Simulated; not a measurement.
# GeH3− (triplet): the correlation ladder at a displaced geometry (v1), aug-cc-pVDZ

Aim: climb from Hartree-Fock through coupled cluster for GeH3− (triplet) at one geometry and basis, and see what each rung misses.

Computed with an electronic-structure code, Gaussian basis. Level: aug-cc-pVDZ, core rule «outside noble gas», up to 14 orbitals frozen.

Plan: UHF; CCSD(T) on ROHF; CCSD(T) on UHF; BCCD(T) on ROHF; CISD as a restricted active space (open shells left free, so some higher excitations enter); CCSDT(Q) on ROHF; CCSDT(Q) on UHF.

28 further runs of the same task are left out: 6 for a known fault of the program, 11 that didn't finish, 11 set aside as unsound or not needed. Runs told in other sessions of the task aren't counted.

### 1 What is computed

The geometry is a PBE0/def2-TZVPD stationary point (not a proven minimum) with its atoms shifted at random (size 0.040 Å). No spin-orbit coupling is included. The filled d shell of Ge may be among the frozen orbitals whatever the setting's name suggests.

4 atoms, charge -1, spin multiplicity 3.

Atoms are counted from 1 here; the program's logs count them from 0.

Bond lengths: Ge1–H2 1.685 Å, Ge1–H3 1.700 Å, Ge1–H4 1.731 Å. Angles: H2–Ge1–H3 118.4°, H2–Ge1–H4 120.7°, H3–Ge1–H4 120.8°.

In the tables R marks a restricted open-shell determinant and U an unrestricted one; energies count from the table's Hartree-Fock row.

### 2 UHF

Contents of in.yaml:

```yaml
crystal:
  periodic: [false, false, false]
  atoms:
    - {symbol: Ge, position_ang: [0.000125, -0.000098, 0.001184]}
    - {symbol: H, position_ang: [1.685196, 0.030247, -0.016469]}
    - {symbol: H, position_ang: [-0.835924, 1.479848, -0.040682]}
    - {symbol: H, position_ang: [-0.858249, -1.503012, -0.028180]}
basis:
  gaussian: {orbitals: aug-cc-pVDZ}
total_charge: -1
magnetization: {spin_polarized: true, initial_magnetization: 2}
hamiltonian: {xc: hf}
output: {orbitals: {seedname: orbitals}}
```

Launch:

```
$ dft run in.yaml --threads 1 --pin off --events-out ev --progress --plain --max-ram 2393MiB
```

Log:

```text
Functional definition: HF
  name "HF"
  cite "Fock, Z. Phys. 61, 126 (1930) doi:10.1007/BF01340294"
  parent pbe
  exchange = exact_x
  correlation = 0
659 factors; integrals over basis functions are off by at most 7.7e-4 eV
mean field evaluation 1: about -56516.0885 eV, gradient 9.3e0 eV
mean field evaluation 2: about -56516.0887 eV, gradient 9.3e0 eV
mean field evaluation 4: about -56517.2127 eV, gradient 1.4e0 eV
mean field evaluation 8: about -56517.2793 eV, gradient 5.3e-2 eV
mean field evaluation 16: about -56517.0520 eV, gradient 1.3e0 eV
mean field evaluation 32: about -56516.8498 eV, gradient 1.9e0 eV
mean field evaluation 64: about -56515.4418 eV, gradient 3.0e0 eV
mean field evaluation 96: about -56516.2887 eV, gradient 4.1e-1 eV
mean field -56517.27936302 eV, -2076.9717078033 hartree, gradient 1.8e-5 eV, S^2 2.018305; 2 other end points of the search recorded, 0 dependent functions left out
reference -56517.27936302 eV, -2076.9717078033 hartree; 19, 17 occupied and 44, 46 virtual orbitals, 659 factors
Total energy: -56517.27936302 eV, -2076.9717078033 hartree
```

It took 2.8 s on 1 thread of Arm Neoverse V2, shared host.

From the report: ⟨S²⟩ of the determinant 2.018 (pure triplet: 2.00).

### 3 CCSD(T) on ROHF

in.yaml, as its differences from that of step 2:

```diff
@@ -10,4 +10,4 @@
 total_charge: -1
-magnetization: {spin_polarized: true, initial_magnetization: 2}
-hamiltonian: {xc: hf}
-output: {orbitals: {seedname: orbitals}}
+magnetization: {spin_polarized: false, initial_magnetization: 2}
+correlation: {method: ccsd_t, electrons: outside_noble_gas}
+output: {forces: true}
```

Same command.

Log, cut to the lines that bear on the results:

```text
Functional definition: HF
  name "HF"
  cite "Fock, Z. Phys. 61, 126 (1930) doi:10.1007/BF01340294"
  parent pbe
[...]
659 factors; integrals over basis functions are off by at most 7.7e-4 eV
[...]
mean field -56517.15695410 eV, -2076.9672093583 hartree, gradient 4.7e-6 eV, S^2 2.000000; 7 other end points of the search recorded, 0 dependent functions left out
[...]
determinant -56517.15695410 eV, -2076.9672093583 hartree, with singles and doubles -56521.20164375 eV, -2077.1158489614 hartree
determinant -56516.19090351 eV, -2076.9317076539 hartree, with singles and doubles -56520.02818464 eV, -2077.0727251343 hartree
14 core orbitals not correlated: weight in the atoms' cores, before any rotation towards them, 1.000 or more for the frozen orbitals, at most 0.000 for the correlated occupied ones
reference -56517.15695410 eV, -2076.9672093583 hartree; 5, 3 occupied and 44, 46 virtual orbitals, 659 factors
second order -3.17825141 eV of doubles, -0.07020355 eV of singles
cycle   1  -4.01152515 eV  change   -1.3e-1 eV  update   2.4e-2
[...]
cycle  13  -4.02308324 eV  change    3.1e-7 eV  update   4.7e-7
perturbative correction -0.13256320 eV, -0.0048716077 hartree
[...]
Total energy: -56521.31260054 eV, -2077.1199265483 hartree
Atom 0 at     0.000125    -0.000098     0.001184 Å, force    -0.168823    -0.095494    -0.022253 eV/Å
Atom 1 at     1.685196     0.030247    -0.016469 Å, force    -0.452255     0.001072     0.001967 eV/Å
Atom 2 at    -0.835924     1.479848    -0.040682 Å, force     0.287487    -0.464727     0.011213 eV/Å
Atom 3 at    -0.858249    -1.503012    -0.028180 Å, force     0.333591     0.559148     0.009073 eV/Å
Dipole moment:     0.015597     0.010666    -0.023755 e Å
```

Wall time 12 s (1 thread of Arm Neoverse V2, shared host).

From the report: correlation -4.1556 eV; T1 0.024; largest double amplitude 0.04.

### 4 CCSD(T) on UHF

in.yaml, as its differences from that of step 3:

```diff
@@ -10,3 +10,3 @@
 total_charge: -1
-magnetization: {spin_polarized: false, initial_magnetization: 2}
+magnetization: {spin_polarized: true, initial_magnetization: 2}
 correlation: {method: ccsd_t, electrons: outside_noble_gas}
```

Same command.

Log, cut to the lines that bear on the results:

```text
Functional definition: HF
  name "HF"
  cite "Fock, Z. Phys. 61, 126 (1930) doi:10.1007/BF01340294"
  parent pbe
[...]
659 factors; integrals over basis functions are off by at most 7.7e-4 eV
[...]
mean field -56517.27936302 eV, -2076.9717078033 hartree, gradient 2.5e-6 eV, S^2 2.018305; 11 other end points of the search recorded, 0 dependent functions left out
determinant -56517.27936302 eV, -2076.9717078033 hartree, with singles and doubles -56521.20386206 eV, -2077.1159304827 hartree
determinant -56516.30636068 eV, -2076.9359506266 hartree, with singles and doubles -56520.02980834 eV, -2077.0727848043 hartree
determinant -56516.28753202 eV, -2076.9352586860 hartree, with singles and doubles -56520.01133792 eV, -2077.0721060288 hartree
determinant -56515.91776650 eV, -2076.9216700539 hartree, with singles and doubles -56519.64968787 eV, -2077.0588156346 hartree
14 core orbitals not correlated: weight in the atoms' cores, before any rotation towards them, 1.000 or more for the frozen orbitals, at most 0.000 for the correlated occupied ones
reference -56517.27936302 eV, -2076.9717078033 hartree; 5, 3 occupied and 44, 46 virtual orbitals, 659 factors
second order -3.10359404 eV of doubles, -0.00000000 eV of singles
cycle   1  -3.89494550 eV  change   -1.3e-1 eV  update   2.3e-2
[...]
cycle  14  -3.90682992 eV  change    8.9e-8 eV  update   2.0e-7
perturbative correction -0.12972009 eV, -0.0047671254 hartree
[...]
Total energy: -56521.31591304 eV, -2077.1200482802 hartree
Atom 0 at     0.000125    -0.000098     0.001184 Å, force    -0.168683    -0.095314    -0.021433 eV/Å
Atom 1 at     1.685196     0.030247    -0.016469 Å, force    -0.452065     0.001147     0.001696 eV/Å
Atom 2 at    -0.835924     1.479848    -0.040682 Å, force     0.287436    -0.464436     0.010940 eV/Å
Atom 3 at    -0.858249    -1.503012    -0.028180 Å, force     0.333312     0.558603     0.008797 eV/Å
Dipole moment:     0.015541     0.010589    -0.023843 e Å
```

It took 13 s on 1 thread of Arm Neoverse V2, shared host.

From the report: ⟨S²⟩ of the determinant 2.018 (pure triplet: 2.00); correlation -4.0366 eV; T1 0.020; largest double amplitude 0.04.

### 5 BCCD(T) on ROHF

in.yaml, as its differences from that of step 4:

```diff
@@ -10,4 +10,3 @@
 total_charge: -1
-magnetization: {spin_polarized: true, initial_magnetization: 2}
-correlation: {method: ccsd_t, electrons: outside_noble_gas}
-output: {forces: true}
+magnetization: {spin_polarized: false, initial_magnetization: 2}
+correlation: {method: bccd_t, electrons: outside_noble_gas}
```

The command is unchanged.

Log, cut to the lines that bear on the results:

```text
Functional definition: HF
  name "HF"
  cite "Fock, Z. Phys. 61, 126 (1930) doi:10.1007/BF01340294"
  parent pbe
[...]
659 factors; integrals over basis functions are off by at most 7.7e-4 eV
[...]
mean field -56517.15695410 eV, -2076.9672093583 hartree, gradient 4.7e-6 eV, S^2 2.000000; 7 other end points of the search recorded, 0 dependent functions left out
[...]
determinant -56517.15695410 eV, -2076.9672093583 hartree, with singles and doubles -56521.20164375 eV, -2077.1158489614 hartree
determinant -56516.19090351 eV, -2076.9317076539 hartree, with singles and doubles -56520.02818464 eV, -2077.0727251343 hartree
14 core orbitals not correlated: weight in the atoms' cores, before any rotation towards them, 1.000 or more for the frozen orbitals, at most 0.000 for the correlated occupied ones
reference -56517.15695410 eV, -2076.9672093583 hartree; 5, 3 occupied and 44, 46 virtual orbitals, 659 factors
second order -3.17825141 eV of doubles, -0.07020355 eV of singles
cycle   1  -4.01423569 eV  change   -1.4e-1 eV  update   2.5e-2
[...]
cycle  10  -4.02016565 eV  change   -1.9e-6 eV  update   6.0e-6
perturbative correction -0.13614714 eV, -0.0050033150 hartree
Total energy: -56521.31326689 eV, -2077.1199510362 hartree
```

Run time: 7.5 s. Hardware: 1 thread of Arm Neoverse V2, shared host.

From the report: correlation -4.1563 eV; largest double amplitude 0.03.

### 6 CISD as a restricted active space (open shells left free, so some higher excitations enter)

in.yaml, as its differences from that of step 5:

```diff
@@ -11,2 +11,2 @@
 magnetization: {spin_polarized: false, initial_magnetization: 2}
-correlation: {method: bccd_t, electrons: outside_noble_gas}
+correlation: {active_space: {ras: {orbitals: [3, 2, 44], electrons: 8, max_holes: 2, max_particles: 2}, fixed_orbitals: true}}
```

Same command.

Log:

```text
Functional definition: HF
  name "HF"
  cite "Fock, Z. Phys. 61, 126 (1930) doi:10.1007/BF01340294"
  parent pbe
  exchange = exact_x
  correlation = 0
659 factors; integrals over basis functions are off by at most 7.7e-4 eV
mean field evaluation 1: about -56515.3703 eV, gradient 1.5e1 eV
mean field evaluation 2: about -56515.3697 eV, gradient 1.5e1 eV
mean field evaluation 4: about -56517.1278 eV, gradient 1.2e0 eV
mean field evaluation 8: about -56517.1570 eV, gradient 2.6e-3 eV
mean field evaluation 16: about -56517.0483 eV, gradient 1.7e0 eV
mean field evaluation 32: about -56517.1541 eV, gradient 1.9e-1 eV
mean field -56517.15695410 eV, -2076.9672093583 hartree, gradient 4.7e-6 eV, S^2 2.000000; 6 other end points of the search recorded, 0 dependent functions left out
reference -56517.15695410 eV, -2076.9672093583 hartree; 19, 17 occupied and 44, 46 virtual orbitals, 659 factors
state -56520.95396970 eV, -2077.1067471078 hartree
Total energy: -56520.95396970 eV, -2077.1067471078 hartree
```

Wall time 3.9 s (1 thread of Arm Neoverse V2, shared host).

From the report: 161,197 determinants.

### 7 CCSDT(Q) on ROHF

in.yaml, as its differences from that of step 6:

```diff
@@ -11,2 +11,2 @@
 magnetization: {spin_polarized: false, initial_magnetization: 2}
-correlation: {active_space: {ras: {orbitals: [3, 2, 44], electrons: 8, max_holes: 2, max_particles: 2}, fixed_orbitals: true}}
+correlation: {method: ccsdt_q, electrons: outside_noble_gas}
```

Launched as before.

Log, cut to the lines that bear on the results:

```text
Functional definition: HF
  name "HF"
  cite "Fock, Z. Phys. 61, 126 (1930) doi:10.1007/BF01340294"
  parent pbe
[...]
1102 factors; integrals over basis functions are off by at most 2.3e-7 eV
[...]
a density is far from that of the atoms, so the factors are made again for it
1122 factors; integrals over basis functions are off by at most 2.3e-7 eV
[...]
mean field -56517.15701757 eV, -2076.9672116907 hartree, gradient 4.3e-6 eV, S^2 2.000000; 10 other end points of the search recorded, 0 dependent functions left out
[...]
determinant -56517.15701757 eV, -2076.9672116907 hartree, with singles and doubles -56521.20171206 eV, -2077.1158514715 hartree
determinant -56516.19096657 eV, -2076.9317099713 hartree, with singles and doubles -56520.02824990 eV, -2077.0727275325 hartree
14 core orbitals not correlated: weight in the atoms' cores, before any rotation towards them, 1.000 or more for the frozen orbitals, at most 0.000 for the correlated occupied ones
reference -56517.15701757 eV, -2076.9672116907 hartree; 5, 3 occupied and 44, 46 virtual orbitals, 1122 factors
second order -3.17826103 eV of doubles, -0.07020354 eV of singles
cycle   1  -3.80227714 eV  change   -5.5e-1 eV  update   7.6e-2
[...]
cycle  17  -4.18703501 eV  change   -5.4e-7 eV  update   3.5e-7
perturbative correction -0.00513837 eV, -0.0001888315 hartree
Total energy: -56521.34919094 eV, -2077.1212712206 hartree
```

It took 74 s on 1 thread of Arm Neoverse V2, shared host; peak memory 0.47 GiB.

From the report: correlation -4.1922 eV; T1 0.025; largest double amplitude 0.04.

### 8 CCSDT(Q) on UHF

in.yaml, as its differences from that of step 7:

```diff
@@ -10,3 +10,3 @@
 total_charge: -1
-magnetization: {spin_polarized: false, initial_magnetization: 2}
+magnetization: {spin_polarized: true, initial_magnetization: 2}
 correlation: {method: ccsdt_q, electrons: outside_noble_gas}
```

The command is unchanged.

Log, cut to the lines that bear on the results:

```text
Functional definition: HF
  name "HF"
  cite "Fock, Z. Phys. 61, 126 (1930) doi:10.1007/BF01340294"
  parent pbe
[...]
1102 factors; integrals over basis functions are off by at most 2.3e-7 eV
[...]
a density is far from that of the atoms, so the factors are made again for it
1122 factors; integrals over basis functions are off by at most 2.3e-7 eV
[...]
mean field -56517.27942652 eV, -2076.9717101369 hartree, gradient 2.0e-6 eV, S^2 2.018305; 12 other end points of the search recorded, 0 dependent functions left out
determinant -56517.27942652 eV, -2076.9717101369 hartree, with singles and doubles -56521.20393047 eV, -2077.1159329966 hartree
determinant -56516.30642373 eV, -2076.9359529438 hartree, with singles and doubles -56520.02987285 eV, -2077.0727871751 hartree
determinant -56516.28759504 eV, -2076.9352610021 hartree, with singles and doubles -56520.01140295 eV, -2077.0721084185 hartree
determinant -56515.91783289 eV, -2076.9216724938 hartree, with singles and doubles -56519.64974775 eV, -2077.0588178353 hartree
14 core orbitals not correlated: weight in the atoms' cores, before any rotation towards them, 1.000 or more for the frozen orbitals, at most 0.000 for the correlated occupied ones
reference -56517.27942652 eV, -2076.9717101369 hartree; 5, 3 occupied and 44, 46 virtual orbitals, 1122 factors
second order -3.10360363 eV of doubles, -0.00000000 eV of singles
cycle   1  -3.66581227 eV  change   -5.6e-1 eV  update   7.7e-2
[...]
cycle  17  -4.06849123 eV  change   -6.3e-7 eV  update   3.9e-7
perturbative correction -0.00525657 eV, -0.0001931756 hartree
Total energy: -56521.35317432 eV, -2077.1214176072 hartree
```

Run time: 73 s. Hardware: 1 thread of Arm Neoverse V2, shared host; peak memory 0.43 GiB.

From the report: ⟨S²⟩ of the determinant 2.018 (pure triplet: 2.00); correlation -4.0737 eV; T1 0.022; largest double amplitude 0.04.

### 9 All levels against the top one

The yardstick is UCCSDT(Q), where the cluster series has nearly closed. Rows without a time are mean-field rows or come out of runs for another level: lower rungs of the coupled-cluster runs, or the Hartree-Fock search. The times of RCCSD(T), UCCSD(T) include forces.

Differences are taken before rounding.

```csv
method,energy from the lowest ROHF (meV),from UCCSDT(Q) (meV),time
ROHF,0.0,+4196.2,
UHF,-122.4,+4073.8,
RMP2,-3248.5,+947.8,
UMP2,-3226.0,+970.2,
CISD,-3797.0,+399.2,3.9 s
RCCSD,-4023.1,+173.1,
UCCSD,-4029.2,+167.0,
RCCSD(T),-4155.6,+40.6,12 s
UCCSD(T),-4159.0,+37.3,13 s
BCCD(T),-4156.3,+39.9,7.5 s
RCCSDT,-4187.1,+9.1,
UCCSDT,-4191.0,+5.3,
RCCSDT(Q),-4192.2,+4.0,74 s
UCCSDT(Q),-4196.2,0,73 s
```

Among the levels timed on like hardware and quicker than the yardstick, those that no quicker one beats, quickest first: CISD (3.9 s, +399.2 meV); BCCD(T) (7.5 s, +39.9 meV); UCCSD(T) (13 s, +37.3 meV).

### 10 Summary of results

| quantity | value |
| --- | --- |
| UCCSDT(Q) from the ROHF energy | -4.1962 eV |
| RMP2 from UCCSDT(Q) | +947.8 meV |
| UMP2 from UCCSDT(Q) | +970.2 meV |
| RCCSD from UCCSDT(Q) | +173.1 meV |
| RCCSD(T) from UCCSDT(Q) | +40.6 meV |
| UCCSD(T) from UCCSDT(Q) | +37.3 meV |
| RCCSDT(Q) from UCCSDT(Q) | +4.0 meV |
| levels within 1 kcal/mol (43 meV) | RCCSD(T), UCCSD(T), BCCD(T), RCCSDT, UCCSDT, RCCSDT(Q) |
| T1 diagnostic | 0.024 |

**Reading.** RCCSD(T) lands +40.6 meV from the yardstick (1.0 % of the correlation energy). These misses are within one basis, not against nature; the frozen cores of restricted and unrestricted runs differ, which can shift their rows. The highest orbital lies above zero: the basis alone holds the extra electron.

With open shells the CI space here admits some higher excitations, so it is larger than plain CISD.

UCCSD(T) reaches 37.3 meV from the reference in 13 s, where UCCSDT(Q) took 73 s; the quickest level in the cost chart, CISD, takes 3.9 s and misses by 399.2 meV.
